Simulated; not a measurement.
# Hf (Im-3m): band structure, by script

Does Hf (Im-3m) have a gap, and where are its band edges? The task is a band structure, for Hf (Im-3m).

This is Hf in the bcc structure; at room conditions it is hcp.

All numbers are computed with the Python package of the program. Level of theory: DFT PBE, plane waves, PAW.

**1. The structure**

Symmetry: Im-3m, No. 229, cubic system. Conventional cell: a = 3.610 Å, b = 3.610 Å, c = 3.610 Å, α = 90.00°, β = 90.00°, γ = 90.00°. Hf (site symmetry m-3m) is surrounded by 8 Hf at 3.13 Å.

The script holds or builds the structure itself.

**2. The code**

The input, run_bands.py:

```python
'''Bands of Hf along a path through the zone.'''

from dataclasses import dataclass

import dft as az
import numpy as np


@dataclass(frozen=True)
class Options:
    mesh: tuple[int, ...] = (10, 10, 10)
    occupations: str = 'fermi_dirac'
    width_ev: float = 0.05
    n_empty: int = 8


opts = Options()


def main() -> None:
    lattice = az.Lattice.of(
        [-1.805, 1.805, 1.805],
        [1.805, -1.805, 1.805],
        [1.805, 1.805, -1.805],
    )
    sites = [
        ('Hf', [0.0, 0.0, 0.0]),
    ]
    system = az.Crystal(lattice=lattice)
    for symbol, position in sites:
        system = system.atom(symbol, position)

    # high-symmetry points in fractions of the reciprocal vectors
    path = [
        ('G', (0.0, 0.0, 0.0)),
        ('H', (0.5, -0.5, 0.5)),
        ('N', (0.0, 0.0, 0.5)),
        ('G', (0.0, 0.0, 0.0)),
        ('P', (0.25, 0.25, 0.25)),
        ('H', (0.5, -0.5, 0.5)),
    ]
    model = (
        system.calculation()
        .functional(az.Functional.PBE)
        .kpoints(mesh=opts.mesh)
        .occupations(opts.occupations, width=opts.width_ev)
        .band_structure([point for _, point in path], intervals=10)
        .scf(extra_bands=opts.n_empty)
    )
    def show(event):
        row = event['data']
        if event['event'] == 'scf_iter' and row.get('harris_foulkes_ev') is not None:
            print(f'  iteration {row["iter"]:3d}  Harris-Foulkes {row["harris_foulkes_ev"]:.5f} eV  residual {row["dr2_ev"]:.2e}')


    result = model.session().plan().execute(on_event=show)
    rep = result.report

    for key in ('converged', 'n_iterations', 'n_electrons', 'n_kpoints', 'n_pw', 'n_symmetry_ops', 'free_energy_ev', 'fermi_energy_ev'):
        print(f'{key:18s} {rep[key]}')

    bands = result.band_structure()
    fermi = bands.fermi_energy_ev
    print(f'zero of the bands: {fermi:.3f} eV, the Fermi level found on the SCF mesh')
    for spin, channel in enumerate(bands.channels):
        print('channel', spin, '- computed levels within 8 eV of the Fermi level')
        for i, (label, _) in enumerate(path):
            levels = channel.eigenvalues_ev[i * 10] - fermi
            print(f'  {label:3s}', ' '.join(f'{e:7.3f}' for e in levels if abs(e) < 8))


if __name__ == '__main__':
    main()
```

**3. The calls as engine input**

The package turns the script's settings into the engine's input:

```yaml
crystal:
  lattice:
    - [-1.805, 1.805, 1.805]
    - [1.805, -1.805, 1.805]
    - [1.805, 1.805, -1.805]
  atoms:
    - { symbol: Hf, position: [0.0, 0.0, 0.0] }
kpoints:
  mp_grid:
    grid: [10, 10, 10]
  band_path:
    path:
      - [0.0, 0.0, 0.0]
      - [0.5, -0.5, 0.5]
      - [0.0, 0.0, 0.5]
      - [0.0, 0.0, 0.0]
      - [0.25, 0.25, 0.25]
      - [0.5, -0.5, 0.5]
    npoints: 10
hamiltonian:
  xc: pbe
scf:
  n_extra_bands: 8
  occupations:
    method: fermi_dirac
    width: 0.05
```

**4. Launch**

Started as:

```bash
python run_bands.py
```

The program printed:

```text
DeckWarning: basis.ecutwfc = 420 eV, auto-derived from the records' recommended cutoffs: set by Hf (normal level)
  iteration   1  Harris-Foulkes -15721.17346 eV  residual 5.03e-04
  iteration   2  Harris-Foulkes -15721.17335 eV  residual 1.98e-04
  iteration   3  Harris-Foulkes -15721.17338 eV  residual 9.70e-06
  iteration   4  Harris-Foulkes -15721.17338 eV  residual 3.00e-06
  iteration   5  Harris-Foulkes -15721.17338 eV  residual 3.40e-07
  iteration   6  Harris-Foulkes -15721.17338 eV  residual 2.80e-08
converged          True
n_iterations       6
n_electrons        26.0
n_kpoints          47
n_pw               459
n_symmetry_ops     48
free_energy_ev     -15721.173377679961
fermi_energy_ev    18.500414311219245
zero of the bands: 18.500 eV, the Fermi level found on the SCF mesh
channel 0 - computed levels within 8 eV of the Fermi level
  G    -6.869   1.477   1.477   1.477   4.118   4.118
  H    -2.371  -2.371   6.400   6.400   6.400   6.831   6.831   6.831
  N    -3.228  -0.422   0.882   3.923   4.874   7.165
  G    -6.869   1.477   1.477   1.477   4.118   4.118
  P    -0.639  -0.639  -0.639   5.016   5.016   5.245
  H    -2.371  -2.371   6.400   6.400   6.400   6.831   6.831   6.831
```

(Warnings from the package without file and line.)

Wall time 2 s (1 thread of Arm Neoverse V2, shared host); peak memory 0.34 GiB.

Lines on the test bed's own set-up are left out of the output.

**5. Size and end state of the run**

From the engine's report, whether the script printed it or not:

```csv
item,value
SCF cycles in all,6
k-points solved,47
plane waves,459
bands,21
valence electrons,26
free energy (eV),-15721.17338
Fermi level (eV),18.500
"lowest empty less highest filled level on the mesh, by band count (eV)",-2.190
```

**6. The bands that the run computed**

The run's results hold a band table, bands.tsv.

From bands.tsv, the levels nearest the Fermi level at the path's corners, in eV from the Fermi level:

| point | band 10 | band 11 | band 12 | band 13 | band 14 | band 15 | band 16 | band 17 |
| --- | --- | --- | --- | --- | --- | --- | --- | --- |
| Γ | -11.60 | -11.57 | -6.87 | 1.48 | 1.48 | 1.48 | 4.12 | 4.12 |
| H | -11.59 | -11.59 | -2.37 | -2.37 | 6.40 | 6.40 | 6.40 | 6.83 |
| N | -11.60 | -11.59 | -3.23 | -0.42 | 0.88 | 3.92 | 4.87 | 7.17 |
| Γ | -11.60 | -11.57 | -6.87 | 1.48 | 1.48 | 1.48 | 4.12 | 4.12 |
| P | -11.61 | -11.61 | -0.64 | -0.64 | -0.64 | 5.02 | 5.02 | 5.24 |
| H | -11.59 | -11.59 | -2.37 | -2.37 | 6.40 | 6.40 | 6.40 | 6.83 |

**7. Results**

```
         quantity                  value
      free energy         -15721.1734 eV
bands on the path  cross the Fermi level
```

The path shows bands through the Fermi level: a metal at this level of theory. What to keep in mind:
- The mesh is modest for a metal, so energies can be off by several to tens of meV an atom and pressures by half a GPa or more; differences at equal mesh fare better.
- Only differences from the Fermi energy are physical; the zero of the scale is a convention.
- This isn't the structure that Hf takes at ambient conditions.
- Gaps and levels are Kohn-Sham values on a finite set of k-points, without spin-orbit coupling.
